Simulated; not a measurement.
# Be2B3As2: what a guessed cell relaxes into, part 2 of 4

The task: take a trial cell of Be2B3As2 to zero force and stress.

DFT PBE, scalar-relativistic, plane waves, PAW. The steps go on from the part before.

**3. A loose first relaxation**

File input.yaml:

```yaml
crystal:
  lattice:
    - [3.21261437, 0.0, 0.0]
    - [-1.60630719, 2.78220566, 0.0]
    - [0.0, 0.0, 7.81170559]
  atoms:
    - { symbol: Be, position: [0.33333333, 0.66666667, 0.56876498] }
    - { symbol: Be, position: [0.66666667, 0.33333333, 0.43123502] }
    - { symbol: B, position: [0.33333333, 0.66666667, 0.697263] }
    - { symbol: B, position: [0.66666667, 0.33333333, 0.302737] }
    - { symbol: B, position: [0.0, 0.0, 0.0] }
    - { symbol: As, position: [0.33333333, 0.66666667, 0.16292199] }
    - { symbol: As, position: [0.66666667, 0.33333333, 0.83707801] }
basis:
  ecutwfc: 420
kpoints:
  mp_grid: { grid: [6, 6, 2] }
hamiltonian:
  xc: pbe
scf:
  occupations: { method: gaussian, width: 0.1 }
  lower_state_search: "off"
output:
  forces: true
  stress: true
  eigenvalues: true
relax:
  adjacent_minimum: "off"
  f_tol: 0.04
  max_steps: 70
  cell: { stress_tol: 0.4 }
```

Run with:

```sh
$ dft run input.yaml --threads 1 --pin off --max-ram 2560MiB --backend cpu --events-out ev --progress --plain --runs-dir out
```

Standard output:

```text
Warning: RAYON_NUM_THREADS=1 ignored (pool sized by the plan → 1); use --threads N
Engine: dft, x86_64-unknown-linux-gnu
Pseudopotentials: kind: paw
Pseudopotential: Be, paw, valence charge 2, recommended cutoff 420 eV (normal), Be.paw
Pseudopotential: B, paw, valence charge 3, recommended cutoff 420 eV (normal), B.paw
Pseudopotential: As, paw, valence charge 15, recommended cutoff 420 eV (normal), As.paw
Functional definition: PBE
  parameter kappa = 0.804
  parameter beta = 0.06672455060314922
  exchange = pbe_x(kappa = kappa, mu = beta*pi^2/3)
  correlation = pbe_c(beta = beta)
Crystal: 7 atoms, lattice volume = 69.822 Å³
Basis set: ecut = 420 eV, 1383 PW (Γ), exchange–correlation on 48×48×108 points (8 copies of the dense FFT grid, shifted against one another)
Bands: 29, of which v1, the nominal top of the filled ones, is band 22 counted from 1 (21 counted from 0)
Symmetry: 12 space group operations
Space group: P-3m1 (ITA 164), of the structure as read, at distance tolerance 4.1e-5 Å
k-points: 14 of 72
Non-local potential: Be, projectors of the file, l = 0: 2, l = 1: 2, l = 2: 1
Non-local potential: B, projectors of the file, l = 0: 2, l = 1: 2, l = 2: 1
Non-local potential: As, projectors of the file, l = 0: 2, l = 1: 2, l = 2: 3, l = 3: 1
PAW form: soft (Blöchl's): semilocal exchange-correlation on the pseudo side does not see the compensation charge
PAW one-centre angular grid: Be, 110 points (default); XC on 64 Gauss nodes
PAW one-centre angular grid: B, 110 points (default); XC on 64 Gauss nodes
PAW one-centre angular grid: As, 590 points (default); XC on 64 Gauss nodes
Initial density: superposition of atomic densities (neutral atoms: chi_scale 0, normalization atom), corrected by the library's trained network
Initial wavefunctions: pseudopotential atomic-orbital guess
Functional: x = pbe(κ = 0.804, μ = 0.2195149727645171), c = pbe(β = 0.06672455060314922)
SCF iter   1: F=—  HF=-10331.894406 eV  |F-HF|=—  |Δ(HF+E_count)|=         —  Δρ=3.14e-2  dr2=3.15e0  ethr=1.77e-3  ⟨swp⟩=6.9  Hψ=2005  notcnv=0
preconditioner: auto → Resta (q_TF=auto, 2.517 Å⁻¹)  ε∞=6.1  [insulator: Δε(μ)=0.107 eV  Ē_g=9.480 eV  σ=0.100 eV  W_gap=0.55  n_scr=24 (ndim 8)  ℏωp=21.3 eV  f_vac=0.000  D(μ)=2.96/eV (n_scr^D=24)  ε∞_Penn≈6.1]
SCF iter   2: F=—  HF=-10331.649112 eV  |F-HF|=—  |Δ(HF+E_count)|=   2.45e-1  Δρ=1.44e-2  dr2=3.01e-1  ethr=1.77e-3  ⟨swp⟩=2.0  Hψ=586  notcnv=0  defer=31
preconditioner: auto → Kerker (q_TF=auto, 2.517 Å⁻¹)  [metal: Δε(μ)=0.077 eV  Ē_g=9.432 eV  σ=0.100 eV  W_gap=0.38  n_scr=24 (ndim 8)  ℏωp=21.3 eV  f_vac=0.000  D(μ)=2.27/eV (n_scr^D=24)]
SCF iter   3: F=—  HF=-10331.619644 eV  |F-HF|=—  |Δ(HF+E_count)|=   2.95e-2  Δρ=5.54e-3  dr2=2.00e-2  ethr=7.01e-4  ⟨swp⟩=2.0  Hψ=454  notcnv=0  defer=32
SCF iter   4: F=—  HF=-10331.619818 eV  |F-HF|=—  |Δ(HF+E_count)|=   1.73e-4  Δρ=1.02e-3  dr2=1.13e-3  ethr=4.65e-5  ⟨swp⟩=3.0  Hψ=683  notcnv=0  defer=32
SCF iter   5: F=—  HF=-10331.619272 eV  |F-HF|=—  |Δ(HF+E_count)|=   5.45e-4  Δρ=4.77e-4  dr2=1.64e-4  ethr=2.63e-6  ⟨swp⟩=2.0  Hψ=638  notcnv=0  defer=32
SCF iter   6: F=—  HF=-10331.619310 eV  |F-HF|=—  |Δ(HF+E_count)|=   3.81e-5  Δρ=1.26e-4  dr2=1.14e-5  ethr=3.82e-7  ⟨swp⟩=2.4  Hψ=582  notcnv=0  defer=32
SCF iter   7: F=—  HF=-10331.619287 eV  |F-HF|=—  |Δ(HF+E_count)|=   2.36e-5  Δρ=1.83e-5  dr2=2.14e-7  ethr=2.65e-8  ⟨swp⟩=2.0  Hψ=543  notcnv=0  defer=32
SCF iter   8: F=-10331.619287 eV  HF=-10331.619287 eV  |F-HF|=3.02e-9  |Δ(HF+E_count)|=   1.06e-7  Δρ=4.54e-6  dr2=1.63e-8  ethr=2.33e-10  ⟨swp⟩=10.4  Hψ=1741  notcnv=0
SCF 1 converged in 8 iterations: F = -10331.619287 eV  dr2 = 1.63e-8
relax step   1: F+E_penalty+E_count = -10331.61928693 eV  Δ(F+E_penalty+E_count) = +0.000e0 eV  max|allowed force component| = 5.085e1 eV/Å  Δτ_max = 0.0000 Å  P = +85.771 GPa  Ω = 69.822 Å³  (8 SCF iters, dr2 threshold 1.00e-7 eV, accepted)
Crystal: 7 atoms, lattice volume = 78.067 Å³
Basis set: ecut = 420 eV, 1563 PW (Γ), exchange–correlation on 48×48×108 points (8 copies of the dense FFT grid, shifted against one another)
Initial density: handed on by an earlier stage of this run
Initial wavefunctions: those handed on with the density
SCF iter   1: F=—  HF=-10353.407844 eV  |F-HF|=—  |Δ(HF+E_count)|=         —  Δρ=6.31e-2  dr2=1.17e1  ethr=3.10e-3  ⟨swp⟩=7.9  Hψ=2076  notcnv=0
preconditioner: auto → Resta (q_TF=auto, 2.470 Å⁻¹)  ε∞=5.9  [insulator: Δε(μ)=0.222 eV  Ē_g=9.090 eV  σ=0.100 eV  W_gap=0.62  n_scr=24 (ndim 8)  ℏωp=20.2 eV  f_vac=0.000  D(μ)=1.73/eV (n_scr^D=4)  ε∞_Penn≈5.9]
SCF iter   2: F=—  HF=-10352.046357 eV  |F-HF|=—  |Δ(HF+E_count)|=    1.36e0  Δρ=2.81e-2  dr2=8.99e-1  ethr=3.10e-3  ⟨swp⟩=2.8  Hψ=685  notcnv=0  defer=34
preconditioner: auto → Kerker (q_TF=auto, 2.470 Å⁻¹)  [metal: Δε(μ)=0.099 eV  Ē_g=8.951 eV  σ=0.100 eV  W_gap=0.45  n_scr=24 (ndim 8)  ℏωp=20.2 eV  f_vac=0.000  D(μ)=1.58/eV (n_scr^D=4)]
SCF iter   3: F=—  HF=-10351.846313 eV  |F-HF|=—  |Δ(HF+E_count)|=   2.00e-1  Δρ=1.02e-2  dr2=1.17e-1  ethr=2.09e-3  ⟨swp⟩=2.0  Hψ=532  notcnv=0  defer=34
SCF iter   4: F=—  HF=-10351.832838 eV  |F-HF|=—  |Δ(HF+E_count)|=   1.35e-2  Δρ=2.01e-3  dr2=4.54e-3  ethr=2.72e-4  ⟨swp⟩=2.0  Hψ=815  notcnv=0  defer=37
SCF iter   5: F=—  HF=-10351.825818 eV  |F-HF|=—  |Δ(HF+E_count)|=   7.02e-3  Δρ=1.12e-3  dr2=7.75e-4  ethr=1.06e-5  ⟨swp⟩=2.1  Hψ=671  notcnv=0  defer=37
SCF iter   6: F=—  HF=-10351.826079 eV  |F-HF|=—  |Δ(HF+E_count)|=   2.61e-4  Δρ=2.27e-4  dr2=6.85e-5  ethr=1.80e-6  ⟨swp⟩=2.1  Hψ=642  notcnv=0  defer=37
SCF iter   7: F=—  HF=-10351.826026 eV  |F-HF|=—  |Δ(HF+E_count)|=   5.34e-5  Δρ=7.46e-5  dr2=8.51e-6  ethr=1.59e-7  ⟨swp⟩=2.0  Hψ=674  notcnv=0  defer=37
SCF iter   8: F=-10351.826026 eV  HF=-10351.826026 eV  |F-HF|=5.08e-7  |Δ(HF+E_count)|=   6.78e-7  Δρ=1.81e-5  dr2=5.03e-7  ethr=1.63e-9  ⟨swp⟩=9.2  Hψ=2062  notcnv=0
SCF 2 converged in 8 iterations: F = -10351.826026 eV  dr2 = 5.03e-7
relax step   2: F+E_penalty+E_count = -10351.82602568 eV  Δ(F+E_penalty+E_count) = -2.021e1 eV  max|allowed force component| = 1.562e1 eV/Å  Δτ_max = 0.1601 Å  P = +30.856 GPa  Ω = 78.067 Å³  energy of the carried Pulay correction = -5.859e-3 eV  (8 SCF iters, dr2 threshold 7.00e-7 eV, accepted)
Crystal: 7 atoms, lattice volume = 82.507 Å³
Basis set: ecut = 420 eV, 1649 PW (Γ), exchange–correlation on 48×48×108 points (8 copies of the dense FFT grid, shifted against one another)
SCF iter   1: F=—  HF=-10355.873527 eV  |F-HF|=—  |Δ(HF+E_count)|=         —  Δρ=2.81e-2  dr2=2.57e0  ethr=3.10e-3  ⟨swp⟩=8.4  Hψ=2060  notcnv=0
preconditioner: auto → Resta (q_TF=auto, 2.447 Å⁻¹)  ε∞=6.0  [insulator: Δε(μ)=0.227 eV  Ē_g=8.726 eV  σ=0.100 eV  W_gap=0.61  n_scr=24 (ndim 8)  ℏωp=19.6 eV  f_vac=0.000  D(μ)=1.42/eV (n_scr^D=4)  ε∞_Penn≈6.0]
SCF iter   2: F=—  HF=-10355.568891 eV  |F-HF|=—  |Δ(HF+E_count)|=   3.05e-1  Δρ=1.14e-2  dr2=1.53e-1  ethr=3.10e-3  ⟨swp⟩=2.0  Hψ=586  notcnv=0  defer=24
SCF iter   3: F=—  HF=-10355.530309 eV  |F-HF|=—  |Δ(HF+E_count)|=   3.86e-2  Δρ=2.99e-3  dr2=1.04e-2  ethr=3.56e-4  ⟨swp⟩=2.0  Hψ=545  notcnv=0  defer=27
SCF iter   4: F=—  HF=-10355.528349 eV  |F-HF|=—  |Δ(HF+E_count)|=   1.96e-3  Δρ=7.82e-4  dr2=3.86e-4  ethr=2.42e-5  ⟨swp⟩=2.0  Hψ=665  notcnv=0  defer=27
SCF iter   5: F=—  HF=-10355.528127 eV  |F-HF|=—  |Δ(HF+E_count)|=   2.22e-4  Δρ=4.80e-4  dr2=1.35e-4  ethr=8.99e-7  ⟨swp⟩=2.4  Hψ=689  notcnv=0  defer=27
SCF iter   6: F=—  HF=-10355.528185 eV  |F-HF|=—  |Δ(HF+E_count)|=   5.72e-5  Δρ=6.98e-5  dr2=4.32e-6  ethr=3.14e-7  ⟨swp⟩=2.4  Hψ=688  notcnv=0  defer=27
SCF iter   7: F=-10355.528183 eV  HF=-10355.528183 eV  |F-HF|=8.27e-8  |Δ(HF+E_count)|=   1.36e-6  Δρ=1.59e-5  dr2=2.80e-7  ethr=1.63e-9  ⟨swp⟩=10.8  Hψ=2217  notcnv=0
SCF 3 converged in 7 iterations: F = -10355.528183 eV  dr2 = 2.80e-7
relax step   3: F+E_penalty+E_count = -10355.52818338 eV  Δ(F+E_penalty+E_count) = -3.702e0 eV  max|allowed force component| = 7.265e0 eV/Å  Δτ_max = 0.0519 Å  P = +14.144 GPa  Ω = 82.507 Å³  energy of the carried Pulay correction = -8.753e-3 eV  (7 SCF iters, dr2 threshold 7.00e-7 eV, accepted)
[... from here on, the SCF cycles and remarks between the steps are left out ...]
relax step   4: F+E_penalty+E_count = -10356.99571743 eV  Δ(F+E_penalty+E_count) = -1.468e0 eV  max|allowed force component| = 2.609e0 eV/Å  Δτ_max = 0.1508 Å  P = +6.673 GPa  Ω = 84.988 Å³  energy of the carried Pulay correction = -1.030e-2 eV  (7 SCF iters, dr2 threshold 7.00e-7 eV, accepted)
relax step   5: F+E_penalty+E_count = -10357.49368986 eV  Δ(F+E_penalty+E_count) = -4.980e-1 eV  max|allowed force component| = 6.543e-1 eV/Å  Δτ_max = 0.0630 Å  P = -1.624 GPa  Ω = 91.436 Å³  energy of the carried Pulay correction = -1.410e-2 eV  (8 SCF iters, dr2 threshold 7.00e-7 eV, accepted)
relax step   6: F+E_penalty+E_count = -10357.73848111 eV  Δ(F+E_penalty+E_count) = -2.448e-1 eV  max|allowed force component| = 7.621e-1 eV/Å  Δτ_max = 0.0561 Å  P = -0.476 GPa  Ω = 91.446 Å³  energy of the carried Pulay correction = -1.410e-2 eV  (8 SCF iters, dr2 threshold 7.00e-7 eV, accepted)
relax step   7: F+E_penalty+E_count = -10357.91208442 eV  Δ(F+E_penalty+E_count) = -1.736e-1 eV  max|allowed force component| = 1.270e0 eV/Å  Δτ_max = 0.0983 Å  P = +3.951 GPa  Ω = 88.702 Å³  energy of the carried Pulay correction = -1.252e-2 eV  (7 SCF iters, dr2 threshold 7.00e-7 eV, accepted)
relax step   8: F+E_penalty+E_count = -10358.19961023 eV  Δ(F+E_penalty+E_count) = -2.875e-1 eV  max|allowed force component| = 6.203e-1 eV/Å  Δτ_max = 0.0913 Å  P = +2.105 GPa  Ω = 90.576 Å³  energy of the carried Pulay correction = -1.361e-2 eV  (8 SCF iters, dr2 threshold 7.00e-7 eV, accepted)
relax step   9: F+E_penalty+E_count = -10358.26478050 eV  Δ(F+E_penalty+E_count) = -6.517e-2 eV  max|allowed force component| = 7.585e-2 eV/Å  Δτ_max = 0.0608 Å  P = -0.436 GPa  Ω = 92.605 Å³  energy of the carried Pulay correction = -1.475e-2 eV  (7 SCF iters, dr2 threshold 7.00e-7 eV, accepted)
relax step  10: F+E_penalty+E_count = -10358.26373458 eV  Δ(F+E_penalty+E_count) = +1.046e-3 eV  max|allowed force component| = 1.530e-1 eV/Å  Δτ_max = 0.0376 Å  P = -0.029 GPa  Ω = 92.167 Å³  energy of the carried Pulay correction = -1.451e-2 eV  (7 SCF iters, dr2 threshold 7.00e-7 eV, rejected (line search))
relax step  11: F+E_penalty+E_count = -10358.27028456 eV  Δ(F+E_penalty+E_count) = -5.504e-3 eV  max|allowed force component| = 2.457e-2 eV/Å  Δτ_max = 0.0121 Å  P = -0.054 GPa  Ω = 92.354 Å³  energy of the carried Pulay correction = -1.461e-2 eV  (8 SCF iters, accepted)
relax step  12: F+E_penalty+E_count = -10358.40821553 eV  Δ(F+E_penalty+E_count) = -1.379e-1 eV  max|allowed force component| = 1.434e-2 eV/Å  Δτ_max = 0.0000 Å  P = +1.417 GPa  Ω = 92.354 Å³  stress off target by 3.25e0 GPa  SCF on the basis re-selected at this cell (its energy is not comparable with the rows above)  (7 SCF iters)
relax step  13: F+E_penalty+E_count = -10358.42503829 eV  Δ(F+E_penalty+E_count) = -1.682e-2 eV  max|allowed force component| = 1.041e-1 eV/Å  Δτ_max = 0.0281 Å  P = +0.283 GPa  Ω = 93.802 Å³  energy of the carried Pulay correction = -8.180e-4 eV  (7 SCF iters, dr2 threshold 7.00e-7 eV, accepted)
relax step  14: F+E_penalty+E_count = -10358.42957477 eV  Δ(F+E_penalty+E_count) = -4.536e-3 eV  max|allowed force component| = 2.572e-2 eV/Å  Δτ_max = 0.0128 Å  P = -0.084 GPa  Ω = 93.974 Å³  energy of the carried Pulay correction = -9.238e-4 eV  (6 SCF iters, dr2 threshold 7.00e-7 eV, accepted)
iter 1 solved again at ethr=1.01e-6 eV; its pass at ethr=3.10e-3 eV (dr2=4.32e-4 eV) is discarded
SCF iter   1: F=—  HF=-10358.430670 eV  |F-HF|=—  |Δ(HF+E_count)|=         —  Δρ=4.68e-5  dr2=2.75e-7  ethr=1.01e-6  ⟨swp⟩=2.1  Hψ=2490  notcnv=0
eigensolver tolerance schedule: the retry pair's looser diagonalisation over-reported the residual by 1572.24 of it (diagonalisation noise at 1.04 of the residual, at the tolerance the schedule requests for it); recorded, not acted on — ethr = c·dr2/N_el stays at c = 1.0e-1
preconditioner: auto → Kerker (q_TF=auto, 2.395 Å⁻¹)  [metal: Δε(μ)=0.039 eV  Ē_g=8.602 eV  σ=0.100 eV  W_gap=0.21  n_scr=24 (ndim 8)  ℏωp=18.4 eV  f_vac=0.000  D(μ)=4.17/eV (n_scr^D=38)]
SCF iter   2: F=—  HF=-10358.430652 eV  |F-HF|=—  |Δ(HF+E_count)|=   1.79e-5  Δρ=2.55e-5  dr2=1.19e-7  ethr=6.39e-10  ⟨swp⟩=2.4  Hψ=716  notcnv=0
SCF iter   3: F=—  HF=-10358.430653 eV  |F-HF|=—  |Δ(HF+E_count)|=   9.46e-7  Δρ=9.33e-6  dr2=3.97e-8  ethr=2.77e-10  ⟨swp⟩=2.0  Hψ=535  notcnv=0
SCF iter   4: F=—  HF=-10358.430653 eV  |F-HF|=—  |Δ(HF+E_count)|=   1.12e-7  Δρ=1.70e-6  dr2=5.65e-9  ethr=9.24e-11  ⟨swp⟩=2.0  Hψ=539  notcnv=0
SCF iter   5: F=-10358.430653 eV  HF=-10358.430653 eV  |F-HF|=6.37e-10  |Δ(HF+E_count)|=   2.87e-9  Δρ=5.37e-7  dr2=1.03e-9  ethr=1.04e-11  ⟨swp⟩=4.7  Hψ=1391  notcnv=0
SCF 15 converged in 5 iterations: F = -10358.430653 eV  dr2 = 1.03e-9
relax step  15: F+E_penalty+E_count = -10358.43065280 eV  Δ(F+E_penalty+E_count) = -1.078e-3 eV  max|allowed force component| = 2.528e-2 eV/Å  Δτ_max = 0.0000 Å  P = -0.085 GPa  Ω = 93.974 Å³  stress off target by 2.76e-1 GPa  SCF on the basis re-selected at this cell (its energy is not comparable with the rows above)  (5 SCF iters)
basis re-selected at this cell: Δ(F+E_penalty+E_count) = -1.078e-3 eV, ΔP = -0.000 GPa vs the last step (what re-selecting the basis moved, of the pressure what is left beyond the Pulay correction that the steps carried, after the strain that the cell walked since its last selection, with what the two solves' SCF thresholds leave and, on support functions, any second-order correction that the steps lacked; it is no measure of the basis error at this ecutwfc). This SCF's stress stands 2.76e-1 GPa from its target on what of the cell is left free (relax.cell.stress_tol is 4.00e-1 GPa) and its largest allowed force component is 2.53e-2 eV/Å (relax.f_tol is 4.00e-2 eV/Å): within both
SCF converged after 5 iterations
Free energy (F): -10358.430653 eV
Harris-Foulkes:  -10358.430653 eV  (|F-HF|=6.37e-10)
Internal energy: -10358.409784 eV  (E = F + TS)
E sigma→0 (E₀):  -10358.420218 eV
Entropy (-TS):   -0.020869 eV (-2.981 meV/atom)
Fermi energy:    7.611861 eV
--- Per-component energies (eV) ---
  E_band       = -506.435578
  E_kinetic    = 372.355815
  E_local      = -6052.045587  (includes V_loc(G=0)·N_el)
  E_nonlocal   = -1288.893634
  E_hartree    = 3159.095251
  E_xc         = -286.664670
  E_vxc        = -304.762854  (∫ρ·V_xc dr)
  E_paw        = -4027.879915  (= ΣΔE_a)
  E_vpaw       = 448.718372  (= ΣTr[D̂ρ^β])
  E_aug_tail   = 0.000009  (compensation charges beyond the density's cutoff)
  E_ewald      = -2234.377053
  E_smearing   = -0.020869  (= −TS)
  E_closure    = -0.000000  (closes the sum)
  Σ components = -10358.430653   (vs F -10358.430653, Δ=0.00e0)
--- Forces (eV/Å), atoms counted from 1 ---
  atom   1  Be     0.00000000    -0.00000000    -0.02527940
  atom   2  Be    -0.00000000     0.00000000     0.02527940
  atom   3  B     -0.00000000     0.00000000    -0.01198169
  atom   4  B      0.00000000    -0.00000000     0.01198169
  atom   5  B      0.00000000    -0.00000000     0.00000000
  atom   6  As     0.00000000    -0.00000000    -0.02437911
  atom   7  As    -0.00000000     0.00000000     0.02437911
  max |Σ_I F_I| component: 3.82e-17 eV/Å
--- Stress (GPa, compression-positive) ---
       -0.264981       0.000000      -0.000000
        0.000000      -0.264981      -0.000000
       -0.000000       0.000000       0.276390
  P = ⅓ Tr σ = -0.0845 GPa (-0.845 kbar)
--- Band table (eV; the first three rows and the last of 14) ---
  k-point 0: bands = ["-28.0265", "-28.0256", "-28.0040", "-28.0040", "-28.0037", "-28.0037", "-27.9602", "-27.9602", "-27.9601", "-27.9601", "-7.1633", "-6.4629", "-0.9700", "1.6594", "2.1988", "6.4525", "7.3823", "7.3823", "7.4470", "7.4470", "7.4993", "9.4335", "9.4335", "12.0300", "12.2265", "12.2265", "12.2922", "13.0796", "13.6092"]
  k-point 1: bands = ["-28.0265", "-28.0256", "-28.0040", "-28.0040", "-28.0037", "-28.0037", "-27.9602", "-27.9602", "-27.9601", "-27.9601", "-7.1612", "-6.4670", "-0.8482", "0.8558", "3.7251", "4.7156", "7.3941", "7.3941", "7.4353", "7.4353", "8.7429", "9.4276", "9.4276", "11.9188", "12.0374", "12.3052", "12.3052", "12.7834", "13.6045"]
  k-point 2: bands = ["-28.0242", "-28.0233", "-28.0057", "-28.0052", "-28.0044", "-28.0037", "-27.9603", "-27.9602", "-27.9563", "-27.9561", "-6.7133", "-6.0235", "-0.5423", "2.0553", "2.5904", "4.5927", "4.9374", "6.2127", "6.6825", "6.7818", "7.6114", "8.3757", "9.8556", "10.2376", "11.8529", "12.3060", "12.8178", "13.4557", "14.0874"]
  k-point 13: bands = ["-28.0154", "-28.0154", "-28.0088", "-28.0080", "-28.0080", "-28.0073", "-27.9530", "-27.9530", "-27.9502", "-27.9500", "-3.1830", "-3.1830", "-0.2243", "-0.2243", "0.0935", "1.4948", "4.1559", "4.1559", "5.0629", "5.6494", "5.6494", "7.0468", "7.7259", "7.7259", "9.4821", "10.7378", "10.7378", "12.1718", "15.7854"]
--- Relaxed structure (13 steps of the walk, 12 accepted, 2 SCFs on fresh bases) ---
  F+E_penalty+E_count = -10358.43065280 eV   max|allowed force component| = 2.528e-2 eV/Å   (the final SCF, on the basis selected at the relaxed cell)
  cell:  # Å, volume = 93.9742 Å³
    - [3.277187311487975, 2.944774484442063e-9, -4.407536689386665e-33]
    - [-1.6385936582942373, 2.838127463236225, 1.5097613043964367e-33]
    - [-1.0717246144397479e-32, -1.9485902080722673e-33, 10.103587804234305]
  atoms:
    - { symbol: Be, position: [0.3333333333333334, 0.6666666666666667, 0.5771690342969376] }
    - { symbol: Be, position: [0.6666666666666666, 0.33333333333333337, 0.42283096570306233] }
    - { symbol: B, position: [0.3333333333333334, 0.6666666666666667, 0.7624284196848898] }
    - { symbol: B, position: [0.6666666666666666, 0.33333333333333337, 0.2375715803151101] }
    - { symbol: B, position: [-4.150650422086372e-34, 5.768594525853354e-35, -3.2944368572595385e-83] }
    - { symbol: As, position: [0.3333333333333334, 0.6666666666666667, 0.16276041280168604] }
    - { symbol: As, position: [0.6666666666666666, 0.33333333333333337, 0.8372395871983139] }
```

Wall time 27 s (1 thread of Intel Xeon Platinum 8488C (Sapphire Rapids), shared host); peak memory 0.42 GiB.

The steps of the relaxation:

| step | energy from step 1 (eV/cell) | largest force component (eV/Å) | pressure (GPa) | volume (Å³) |
| --- | --- | --- | --- | --- |
| 1 | 0.0000 | 50.8500 | 85.77 | 69.82 |
| 2 | -20.2067 | 15.6191 | 30.86 | 78.07 |
| 3 | -23.9089 | 7.2647 | 14.14 | 82.51 |
| 4 | -25.3764 | 2.6086 | 6.67 | 84.99 |
| 5 | -25.8744 | 0.6543 | -1.62 | 91.44 |
| 6 | -26.1192 | 0.7621 | -0.48 | 91.45 |
| 7 | -26.2928 | 1.2704 | 3.95 | 88.70 |
| 8 | -26.5803 | 0.6203 | 2.11 | 90.58 |
| 9 | -26.6455 | 0.0758 | -0.44 | 92.61 |
| 10 | -26.6444 | 0.1530 | -0.03 | 92.17 |
| 11 | -26.6510 | 0.0246 | -0.05 | 92.35 |
| 12 | -26.7889 | 0.0143 | 1.42 | 92.35 |
| 13 | -26.8058 | 0.1041 | 0.28 | 93.80 |
| 14 | -26.8103 | 0.0257 | -0.08 | 93.97 |
| 15 | -26.8114 | 0.0253 | -0.08 | 93.97 |

Step 1 is the start. Steps 12, 15 each repeat the geometry before them on a plane-wave basis chosen anew, so the energy can jump there without any move. Step 10 was tried and not accepted.

|  | before | after | change |
| --- | --- | --- | --- |
| a (Å) | 3.213 | 3.277 | +2.0 % |
| b (Å) | 3.213 | 3.277 | +2.0 % |
| c (Å) | 7.812 | 10.104 | +29.3 % |
| volume (Å³/atom) | 9.97 | 13.42 | +34.6 % |
| shortest distance (Å) | 1.004 | 1.872 | +86.5 % |
| space group (0.01 Å) | P-3m1 | P-3m1 | same |

Forces and stress were held to the start's 12 operations: a distortion of lower symmetry was not tested.

(Continued in part 3 of 4.)
